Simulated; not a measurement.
# Excited configurations of Kr

How tightly is the outer electron of Kr held in higher orbitals? Ground state, ion and excited configurations are run in turn.

Method: scalar-relativistic Kohn-Sham, SCAN, spin-polarised, spherical densities, finite nucleus; open shells are filled with parallel spins first. Code: a radial shooting solver on a logarithmic mesh, Libxc functionals.

4 further runs of the same task are left out: 4 that didn't finish.

**1. The system**

* element: krypton (Z = 36)
* charge: 0
* electrons: 36
* configuration: [Kr]
* nuclear rms radius: 4.1884 fm

The outer shells:

Kr
```
[Ar] core
3d [↑↓][↑↓][↑↓][↑↓][↑↓]
4s [↑↓]
4p [↑↓][↑↓][↑↓]
```

**2. Ground configuration: [Kr]**

Settings of this run:

```text
Z 36
configuration [Kr]
relativity scalar-relativistic
functional scan,scan
spin polarised
nucleus finite rms 4.1884 fm
c 137.035999084
```

**3. The ion: [Ar] 3d10 4s2 4p5**

Input: that of step 2 with these lines changed.

```diff
@@ -1,3 +1,3 @@
 Z 36
-configuration [Kr]
+configuration [Ar] 3d10 4s2 4p5
 relativity scalar-relativistic
```

**4. Outer electron in 4f: [Ar] 3d10 4s2 4p5 4f1**

Settings of this run:

```text
Z 36
configuration [Ar] 3d10 4s2 4p5 4f1
relativity scalar-relativistic
functional scan,scan
spin polarised
nucleus finite rms 4.1884 fm
c 137.035999084
```

**5. Outer electron in 5p: [Ar] 3d10 4s2 4p5 5p1**

Settings of this run:

```text
Z 36
configuration [Ar] 3d10 4s2 4p5 5p1
relativity scalar-relativistic
functional scan,scan
spin polarised
nucleus finite rms 4.1884 fm
c 137.035999084
```

**6. Outer electron in 5d: [Ar] 3d10 4s2 4p5 5d1**

Settings of this run:

```text
Z 36
configuration [Ar] 3d10 4s2 4p5 5d1
relativity scalar-relativistic
functional scan,scan
spin polarised
nucleus finite rms 4.1884 fm
c 137.035999084
```

**7. Outer electron in 5f: [Ar] 3d10 4s2 4p5 5f1**

Settings of this run:

```text
Z 36
configuration [Ar] 3d10 4s2 4p5 5f1
relativity scalar-relativistic
functional scan,scan
spin polarised
nucleus finite rms 4.1884 fm
c 137.035999084
```

**8. Outer electron in 6s: [Ar] 3d10 4s2 4p5 6s1**

Settings of this run:

```text
Z 36
configuration [Ar] 3d10 4s2 4p5 6s1
relativity scalar-relativistic
functional scan,scan
spin polarised
nucleus finite rms 4.1884 fm
c 137.035999084
```

**9. Outer electron in 6p: [Ar] 3d10 4s2 4p5 6p1**

Settings of this run:

```text
Z 36
configuration [Ar] 3d10 4s2 4p5 6p1
relativity scalar-relativistic
functional scan,scan
spin polarised
nucleus finite rms 4.1884 fm
c 137.035999084
```

**10. Outer electron in 7d: [Ar] 3d10 4s2 4p5 7d1**

Settings of this run:

```text
Z 36
configuration [Ar] 3d10 4s2 4p5 7d1
relativity scalar-relativistic
functional scan,scan
spin polarised
nucleus finite rms 4.1884 fm
c 137.035999084
```

What does the calculation give? Wanted: for each run, outer orbital; excitation; binding; n*; quantum defect; <r>.

The runs gave:

| outer orbital | excitation (eV) | binding (eV) | n* | quantum defect | <r> (bohr) |
| --- | --- | --- | --- | --- | --- |
| 4f | 13.538 | 0.886 | 3.919 | 0.081 | 17.98 |
| 5p | 11.901 | 2.522 | 2.323 | 2.677 | 7.443 |
| 5d | 13.256 | 1.167 | 3.414 | 1.586 | 15.40 |
| 5f | 13.821 | 0.603 | 4.750 | 0.250 | 30.71 |
| 6p | 13.133 | 1.291 | 3.247 | 2.753 | 15.74 |
| 7d | 13.905 | 0.519 | 5.122 | 1.878 | 39.98 |

Binding is E(ion) − E, and n* = 1/√(2·binding) in atomic units. The Δ-SCF energy to the ion that was run is 14.424 eV (NIST's first ionisation energy, to the ion's ground state: 14.000 eV, measured). Mean quantum defects: f 0.17, p 2.72, d 1.73. They fall with l, since high-l orbitals stay out of the core. Self-interaction in the functional shifts them, so they are the method's values and not measured ones. Open shells are spherical and high-spin; term and fine-structure splittings are not resolved.

**Sources of the measured values.**

From NIST: ionisation energy of Kr 13.9996 eV.

Timing: 9 timed runs behind this (1 unconverged or failed) lasted 0.1 to 0.26 s of wall time each (median 0.23 s), on one thread (processor not recorded).
